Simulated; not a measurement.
# MoS2: a line through a two-coordinate scan, part 2 of 2

One line of a two-coordinate grid on MoS₂ (P6_3/mmc, No. 194; 6 atoms in the cell): equal normal strain along x, y and z is varied, at amplitude of mode 4 (36 cm⁻¹) = −0.233 Å.

DFT PBE+D3(BJ), scalar-relativistic, plane waves, PAW.

### Step 8. Variant: ecutwfc 800 eV, hubbard.sites [{species: Mo, l: d, u_eff: 5.0}], hubbard.double_counting fll

File input.yaml:

```yaml
crystal:
  lattice:
    - [3.1493579417, 0.0, 0.0]
    - [-1.5746789709, 2.7274239831, 0.0]
    - [0.0, 0.0, 12.0917670417]
  atoms:
    - { symbol: Mo, position: [0.259254742, 0.6666666667, 0.25] }
    - { symbol: Mo, position: [0.740745258, 0.3333333333, 0.75] }
    - { symbol: S, position: [0.4069057449, 0.6666666667, 0.6204968003] }
    - { symbol: S, position: [0.5930942551, 0.3333333333, 0.1204968003] }
    - { symbol: S, position: [0.4069057449, 0.6666666667, 0.8795031997] }
    - { symbol: S, position: [0.5930942551, 0.3333333333, 0.3795031997] }
basis:
  ecutwfc: "800 eV"
kpoints:
  mp_grid: { grid: [12, 12, 4] }
hamiltonian:
  xc: pbe
  pseudopotentials: { kind: paw, paw: { folder: soft_1 } }
  dispersion: d3bj
  hubbard: { sites: [{ species: Mo, l: d, u_eff: 5.0 }], double_counting: fll }
scf:
  occupations: { method: gaussian, width: 0.05 }
output:
  forces: true
  eigenvalues: true
  stress: true
```

Launch:

```sh
$ dft run input.yaml --threads 2 --pin off --max-ram 4096MiB --backend cpu --events-out ev --progress --plain --runs-dir out
```

Log:

```text
Warning: RAYON_NUM_THREADS=2 ignored (pool sized by the plan → 2); use --threads N
Mo: projections on atomic orbitals take those of the free atom [Ar 3d10] 4s2 4p6 4d5 5s1, of charge +0.00 (hamiltonian.pseudopotentials.projection_atoms); the dataset's partial waves leave at most 6.0e-6 of an orbital's norm unspanned inside its sphere
S: projections on atomic orbitals take those of the free atom [Ne] 3s2 3p4, of charge +0.00 (hamiltonian.pseudopotentials.projection_atoms); the dataset's partial waves leave at most 1.5e-7 of an orbital's norm unspanned inside its sphere
Engine: dft, aarch64-unknown-linux-gnu
Pseudopotentials: kind: paw
Pseudopotential: Mo, paw, valence charge 14, recommended cutoff 420 eV (normal), <dir>
Pseudopotential: S, paw, valence charge 6, recommended cutoff 420 eV (normal), <dir>
Functional definition: PBE
  parameter kappa = 0.804
  parameter beta = 0.06672455060314922
  exchange = pbe_x(kappa = kappa, mu = beta*pi^2/3)
  correlation = pbe_c(beta = beta)
Crystal: 6 atoms, lattice volume = 103.864 Å³
Basis set: ecut = 800 eV, 5389 PW (Γ), exchange–correlation on 60×60×240 points (8 copies of the dense FFT grid, shifted against one another)
Bands: 32, of which v1, the nominal top of the filled ones, is band 26 counted from 1 (25 counted from 0)
Symmetry: 4 space group operations
Space group: P21/m (ITA 11), of the structure as read, at distance tolerance 4.7e-5 Å
k-points: 222 of 576
Non-local potential: Mo, projectors of the file, l = 0: 3, l = 1: 2, l = 2: 2, l = 3: 1
Non-local potential: S, projectors of the file, l = 0: 2, l = 1: 2, l = 2: 1
PAW form: soft (Blöchl's): semilocal exchange-correlation on the pseudo side does not see the compensation charge
PAW one-centre angular grid: Mo, 590 points (default); XC on 64 Gauss nodes
PAW one-centre angular grid: S, 110 points (default); XC on 64 Gauss nodes
Initial density: superposition of atomic densities (chi_scale 0.1, normalization cell, long waves of neutral atoms under a Hubbard term (reshape's long-wave potential 0.07 eV rms, cloud 2.59 Å wide))
Initial wavefunctions: pseudopotential atomic-orbital guess
Functional: x = pbe(κ = 0.804, μ = 0.2195149727645171), c = pbe(β = 0.06672455060314922)
SCF iter   1: F=—  HF=-13517.121530 eV  |F-HF|=—  |Δ(HF+E_count)|=         —  Δρ=6.22e-2  dr2=4.96e0  ethr=3.10e-3  ⟨swp⟩=8.8  Hψ=38067  notcnv=0
preconditioner: auto → Resta (q_TF=auto, 2.431 Å⁻¹)  ε∞=8.0  [insulator: Δε(μ)=0.632 eV  Ē_g=8.260 eV  σ=0.050 eV  W_gap=1.00  n_scr=26 (ndim 8)  ℏωp=21.9 eV  f_vac=0.000  D(μ)=0.00/eV (n_scr^D=0)  ε∞_Penn≈8.0]
SCF iter   2: F=—  HF=-13516.025841 eV  |F-HF|=—  |Δ(HF+E_count)|=    1.10e0  Δρ=2.65e-2  dr2=1.57e0  ethr=3.10e-3  ⟨swp⟩=3.1  Hψ=15982  notcnv=0  defer=358
SCF iter   3: F=—  HF=-13515.820126 eV  |F-HF|=—  |Δ(HF+E_count)|=   2.06e-1  Δρ=1.42e-2  dr2=3.36e-1  ethr=3.02e-3  ⟨swp⟩=2.7  Hψ=10182  notcnv=0  defer=358
SCF iter   4: F=—  HF=-13515.764800 eV  |F-HF|=—  |Δ(HF+E_count)|=   5.53e-2  Δρ=3.00e-3  dr2=1.12e-2  ethr=6.46e-4  ⟨swp⟩=2.9  Hψ=11480  notcnv=0  defer=357
SCF iter   5: F=—  HF=-13515.769248 eV  |F-HF|=—  |Δ(HF+E_count)|=   4.45e-3  Δρ=8.35e-4  dr2=9.00e-4  ethr=2.16e-5  ⟨swp⟩=2.1  Hψ=11385  notcnv=0  defer=346
SCF iter   6: F=—  HF=-13515.769926 eV  |F-HF|=—  |Δ(HF+E_count)|=   6.78e-4  Δρ=3.80e-4  dr2=2.03e-4  ethr=1.73e-6  ⟨swp⟩=2.0  Hψ=12535  notcnv=0  defer=346
SCF iter   7: F=—  HF=-13515.769920 eV  |F-HF|=—  |Δ(HF+E_count)|=   6.04e-6  Δρ=5.95e-5  dr2=4.15e-6  ethr=3.91e-7  ⟨swp⟩=2.0  Hψ=9964  notcnv=0  defer=346
SCF iter   8: F=—  HF=-13515.770056 eV  |F-HF|=—  |Δ(HF+E_count)|=   1.36e-4  Δρ=1.47e-5  dr2=3.87e-7  ethr=7.99e-9  ⟨swp⟩=2.2  Hψ=12516  notcnv=0  defer=346
SCF iter   9: F=-13515.770056 eV  HF=-13515.770056 eV  |F-HF|=9.04e-9  |Δ(HF+E_count)|=   3.30e-7  Δρ=4.68e-6  dr2=2.67e-8  ethr=1.92e-10  ⟨swp⟩=13.3  Hψ=36990  notcnv=0
SCF 1 converged in 9 iterations: F = -13515.770056 eV  dr2 = 2.67e-8
SCF converged after 9 iterations
Free energy (F): -13515.770056 eV
Harris-Foulkes:  -13515.770056 eV  (|F-HF|=9.04e-9)
Internal energy: -13515.770056 eV  (E = F + TS)
E sigma→0 (E₀):  -13515.770056 eV
Fermi energy:    11.641241 eV
--- Per-component energies (eV) ---
  E_band       = -287.398317
  E_kinetic    = 1271.279831
  E_local      = -3755.319895  (includes V_loc(G=0)·N_el)
  E_nonlocal   = 434.270321
  E_hartree    = 1447.014616
  E_xc         = -709.954170
  E_vxc        = -772.939629  (∫ρ·V_xc dr)
  E_hubbard    = 12.300000  (on-site DFT+U / exact-exchange correction)
  E_vhub       = -1.409771  (the Hubbard potential's part of the band-sum identity)
  E_paw        = -8857.441276  (= ΣΔE_a)
  E_vpaw       = -357.313224  (= ΣTr[D̂ρ^β])
  E_aug_tail   = 0.000011  (compensation charges beyond the density's cutoff)
  E_ewald      = -3355.294443
  E_disp       = -2.625052  (pairwise vdW)
  E_smearing   = -0.000000  (= −TS)
  E_closure    = 0.000000  (closes the sum)
  Σ components = -13515.770056   (vs F -13515.770056, Δ=0.00e0)
--- Forces (eV/Å), atoms counted from 1 ---
  atom   1  Mo     0.09593825    -0.01081357     0.00000000
  atom   2  Mo    -0.09593825     0.01081357    -0.00000000
  atom   3  S     -0.03227915     0.03007593     0.06277071
  atom   4  S      0.03227915    -0.03007593     0.06277071
  atom   5  S     -0.03227915     0.03007593    -0.06277071
  atom   6  S      0.03227915    -0.03007593    -0.06277071
  max |Σ_I F_I| component: 6.94e-18 eV/Å
--- Stress (GPa, compression-positive) ---
        0.197469      -0.108267       0.000000
       -0.108267       0.365383      -0.000000
        0.000000      -0.000000       0.158880
  P = ⅓ Tr σ = 0.2406 GPa (2.406 kbar)
--- Band table (eV; the first three rows and the last of 222) ---
  k-point 0: bands = ["-50.0489", "-50.0484", "-24.1734", "-24.1733", "-23.9794", "-23.9794", "-23.9761", "-23.9761", "-3.6703", "-3.3184", "-2.4732", "-1.9046", "4.2099", "5.3387", "7.7372", "8.0252", "8.0476", "8.0529", "8.0545", "9.3768", "9.3925", "9.4084", "9.4550", "9.8003", "10.3824", "11.1981", "13.5862", "13.6004", "13.6219", "13.7169", "13.7275", "13.7365"]
  k-point 1: bands = ["-50.0488", "-50.0485", "-24.1734", "-24.1733", "-23.9794", "-23.9794", "-23.9761", "-23.9761", "-3.6324", "-3.3920", "-2.3700", "-1.9766", "4.3411", "5.1166", "8.0235", "8.0292", "8.0481", "8.0521", "8.0576", "9.3665", "9.3863", "9.3968", "9.4057", "9.4440", "10.6691", "11.1453", "13.5852", "13.5927", "13.6333", "13.6983", "13.7424", "13.7590"]
  k-point 2: bands = ["-50.0486", "-50.0486", "-24.1733", "-24.1733", "-23.9794", "-23.9794", "-23.9761", "-23.9761", "-3.5277", "-3.5277", "-2.1601", "-2.1601", "4.6898", "4.6898", "8.0389", "8.0389", "8.0503", "8.0503", "8.6724", "8.6724", "9.3985", "9.3985", "9.4178", "9.4178", "10.9744", "10.9744", "13.5855", "13.5855", "13.6629", "13.6629", "13.7562", "13.7562"]
  k-point 221: bands = ["-50.0045", "-50.0045", "-24.3905", "-24.3905", "-24.0881", "-24.0881", "-24.0749", "-24.0749", "-1.5326", "-1.5326", "-1.3388", "-1.3388", "4.7582", "4.7582", "5.6773", "5.6773", "6.5825", "6.5825", "7.6676", "7.6676", "8.6584", "8.6584", "9.7941", "9.7941", "9.9563", "9.9563", "12.9652", "12.9652", "13.3325", "13.3325", "14.6807", "14.6807"]
Occupation matrices written to <dir>
```

It took 2 min on 2 threads of Arm Neoverse N1, shared host; peak memory 2.5 GiB.

| run | ending | energy change | pressure (GPa) | gap (eV) | force (eV/Å) | cycles | time |
| --- | --- | --- | --- | --- | --- | --- | --- |
| step 7 | converged | 0 | 0.2 | 0.77 | 0.10 | 8 | 42 s |
| variant | converged | +2.06 eV/atom (Hubbard term changed: no physical gain or loss) | 0.2 | 0.89 | 0.10 | 9 | 2 min |

Changing the cutoff, Hubbard U and double counting of the Hubbard term moves the energy by +2.06 eV/atom, and the gap on the mesh goes from 0.77 to 0.89 eV. The U term adds an energy of its own, so the shift says nothing about which run is better. Cost: 9 SCF cycles against 8, 2 min against 42 s.

### Step 9. The run at (−0.233 Å, 0.83 %)

File input.yaml:

```yaml
crystal:
  lattice:
    - [3.1754976126, 0.0, 0.0]
    - [-1.5877488063, 2.7500616022, 0.0]
    - [0.0, 0.0, 12.1921287081]
  atoms:
    - { symbol: Mo, position: [0.259254742, 0.6666666667, 0.25] }
    - { symbol: Mo, position: [0.740745258, 0.3333333333, 0.75] }
    - { symbol: S, position: [0.4069057449, 0.6666666667, 0.6204968003] }
    - { symbol: S, position: [0.5930942551, 0.3333333333, 0.1204968003] }
    - { symbol: S, position: [0.4069057449, 0.6666666667, 0.8795031997] }
    - { symbol: S, position: [0.5930942551, 0.3333333333, 0.3795031997] }
basis:
  ecutwfc: 420
kpoints:
  mp_grid: { grid: [12, 12, 4] }
hamiltonian:
  xc: pbe
  pseudopotentials: { kind: paw, paw: { folder: soft_1 } }
  dispersion: d3bj
scf:
  occupations: { method: gaussian, width: 0.05 }
output:
  forces: true
  stress: true
  eigenvalues: true
```

Launch:

```sh
$ dft run input.yaml --threads 2 --pin off --max-ram 4096MiB --backend cpu --events-out ev --progress --plain --runs-dir out
```

Log, shortened:

```text
[...]
SCF converged after 8 iterations
Free energy (F): -13528.101612 eV
[...]
E sigma→0 (E₀):  -13528.101612 eV
Fermi energy:    11.442312 eV
[...]
--- Forces (eV/Å), atoms counted from 1 ---
  atom   1  Mo     0.08839307    -0.01216157     0.00000000
  atom   2  Mo    -0.08839307     0.01216157     0.00000000
  atom   3  S     -0.02682659     0.02555683     0.42812300
  atom   4  S      0.02682659    -0.02555683     0.42812300
  atom   5  S     -0.02682659     0.02555683    -0.42812300
  atom   6  S      0.02682659    -0.02555683    -0.42812300
[...]
--- Stress (GPa, compression-positive) ---
       -3.498711      -0.125748       0.000000
       -0.125748      -3.357718       0.000000
        0.000000       0.000000      -3.543223
  P = ⅓ Tr σ = -3.4666 GPa (-34.666 kbar)
--- Band table (eV; the first three rows and the last of 222) ---
[...]
```

Wall time 43 s (2 threads of Arm Neoverse N1, shared host); peak memory 0.74 GiB.

Energy on the map's scale: 0.066 eV.

### Step 10. Grid point (−0.233 Å, 1.67 %)

Changes to input.yaml since step 9:

```diff
@@ -2,5 +2,5 @@
   lattice:
-    - [3.1754976126, 0.0, 0.0]
-    - [-1.5877488063, 2.7500616022, 0.0]
-    - [0.0, 0.0, 12.1921287081]
+    - [3.2019522193, 0.0, 0.0]
+    - [-1.6009761097, 2.7729719636, 0.0]
+    - [0.0, 0.0, 12.2936995513]
   atoms:
```

Launch:

```sh
$ dft run input.yaml --threads 2 --pin off --max-ram 4096MiB --backend cpu --events-out ev --progress --plain --runs-dir out
```

Log, shortened:

```text
[...]
SCF converged after 8 iterations
Free energy (F): -13528.015332 eV
[...]
E sigma→0 (E₀):  -13528.015332 eV
Fermi energy:    11.019525 eV
[...]
--- Forces (eV/Å), atoms counted from 1 ---
  atom   1  Mo     0.08084101    -0.01113850     0.00000000
  atom   2  Mo    -0.08084101     0.01113850    -0.00000000
  atom   3  S     -0.02366761     0.02331599     0.78333029
  atom   4  S      0.02366761    -0.02331599     0.78333029
  atom   5  S     -0.02366761     0.02331599    -0.78333029
  atom   6  S      0.02366761    -0.02331599    -0.78333029
[...]
--- Stress (GPa, compression-positive) ---
       -6.636308      -0.117704      -0.000000
       -0.117704      -6.512029      -0.000000
       -0.000000      -0.000000      -7.132626
  P = ⅓ Tr σ = -6.7603 GPa (-67.603 kbar)
--- Band table (eV; the first three rows and the last of 222) ---
[...]
```

Run time: 42 s. Hardware: 2 threads of Arm Neoverse N1, shared host; peak memory 0.75 GiB.

Energy on the map's scale: 0.152 eV.

### Step 11. Grid point (−0.233 Å, 2.50 %)

Changes to input.yaml since step 10:

```diff
@@ -2,5 +2,5 @@
   lattice:
-    - [3.2019522193, 0.0, 0.0]
-    - [-1.6009761097, 2.7729719636, 0.0]
-    - [0.0, 0.0, 12.2936995513]
+    - [3.2280918902, 0.0, 0.0]
+    - [-1.6140459451, 2.7956095827, 0.0]
+    - [0.0, 0.0, 12.3940612177]
   atoms:
```

Launch:

```sh
$ dft run input.yaml --threads 2 --pin off --max-ram 4096MiB --backend cpu --events-out ev --progress --plain --runs-dir out
```

Log, shortened:

```text
Warning: RAYON_NUM_THREADS=2 ignored (pool sized by the plan → 2); use --threads N
[...]
Pseudopotentials: kind: paw
Pseudopotential: Mo, paw, valence charge 14, recommended cutoff 420 eV (normal), <dir>
Pseudopotential: S, paw, valence charge 6, recommended cutoff 420 eV (normal), <dir>
Functional definition: PBE
[...]
Crystal: 6 atoms, lattice volume = 111.850 Å³
Basis set: ecut = 420 eV, 2249 PW (Γ), exchange–correlation on 48×48×180 points (8 copies of the dense FFT grid, shifted against one another)
Bands: 32, of which v1, the nominal top of the filled ones, is band 26 counted from 1 (25 counted from 0)
Symmetry: 4 space group operations
Space group: P21/m (ITA 11), of the structure as read, at distance tolerance 4.8e-5 Å
k-points: 222 of 576
[...]
SCF iter   1: F=—  HF=-13529.414109 eV  |F-HF|=—  |Δ(HF+E_count)|=         —  Δρ=6.12e-2  dr2=5.40e0  ethr=3.10e-3  ⟨swp⟩=8.3  Hψ=36007  notcnv=0
[...]
SCF iter   8: F=-13527.876865 eV  HF=-13527.876865 eV  |F-HF|=7.95e-8  |Δ(HF+E_count)|=   3.15e-6  Δρ=4.99e-6  dr2=2.99e-8  ethr=1.92e-10  ⟨swp⟩=13.0  Hψ=39317  notcnv=0
[...]
SCF converged after 8 iterations
Free energy (F): -13527.876865 eV
[...]
E sigma→0 (E₀):  -13527.876865 eV
Fermi energy:    10.613712 eV
[...]
--- Forces (eV/Å), atoms counted from 1 ---
  atom   1  Mo     0.07400783    -0.01020847     0.00000000
  atom   2  Mo    -0.07400783     0.01020847     0.00000000
  atom   3  S     -0.02081290     0.02124946     1.10605636
  atom   4  S      0.02081290    -0.02124946     1.10605636
  atom   5  S     -0.02081290     0.02124946    -1.10605636
  atom   6  S      0.02081290    -0.02124946    -1.10605636
[...]
--- Stress (GPa, compression-positive) ---
       -9.369815      -0.109852       0.000000
       -0.109852      -9.260253       0.000000
        0.000000       0.000000     -10.271248
  P = ⅓ Tr σ = -9.6338 GPa (-96.338 kbar)
--- Band table (eV; the first three rows and the last of 222) ---
[...]
```

Run time: 46 s. Hardware: 2 threads of Arm Neoverse N1, shared host; peak memory 0.75 GiB.

Energy on the map's scale: 0.291 eV.

### Step 12. What came out

The summary covers parts 1 to 2.

| equal normal strain along x, y and z (%) | step | energy (eV) | slope (eV per %) | pressure (GPa) | band gap on the k-mesh (eV) | largest force on an atom (eV/Å) |
| --- | --- | --- | --- | --- | --- | --- |
| −2.50 | 3 | 0.359 | −0.26 | 14.2 | 0.666 | 1.30 |
| −1.67 | 5 | 0.180 | −0.17 | 9.0 | 0.704 | 0.82 |
| −0.83 | 6 | 0.074 | −0.08 | 4.3 | 0.738 | 0.37 |
| 0.00 | 7 | 0.039 | 0.00 | 0.2 | 0.768 | 0.10 |
| 0.83 | 9 | 0.066 | 0.07 | −3.5 | 0.790 | 0.43 |
| 1.67 | 10 | 0.152 | 0.14 | −6.8 | 0.809 | 0.78 |
| 2.50 | 11 | 0.291 | 0.20 | −9.6 | 0.826 | 1.11 |

Energies count from the relaxed high-symmetry cell. Slopes come from the forces (and the stress, where the cell changes), not from differences of energies.

| run | outcome |
| --- | --- |
| step 4, run with mp_grid.grid [4, 4, 1], ecutwfc left out (against step 3) | -14.8 meV/atom; the pressure goes from 14.2 to 13.9 GPa; the gap on the mesh goes from 0.67 to 1.04 eV |
| step 8, run with ecutwfc 800 eV, hubbard.sites [{species: Mo, l: d, u_eff: 5.0}], hubbard.double_counting fll (against step 7) | +2.06 eV/atom; the gap on the mesh goes from 0.77 to 0.89 eV |

The lowest point computed on the line is at 0.00 %, 0.039 eV from the zero. Energies and slopes round the minimum, fitted together, put the minimum at 0.046 %, with a curvature of about 0.091 eV per %². The highest point computed, at −2.50 %, lies 0.321 eV above the lowest. This is one cut through a surface in two coordinates; the map's lowest point lies off it.
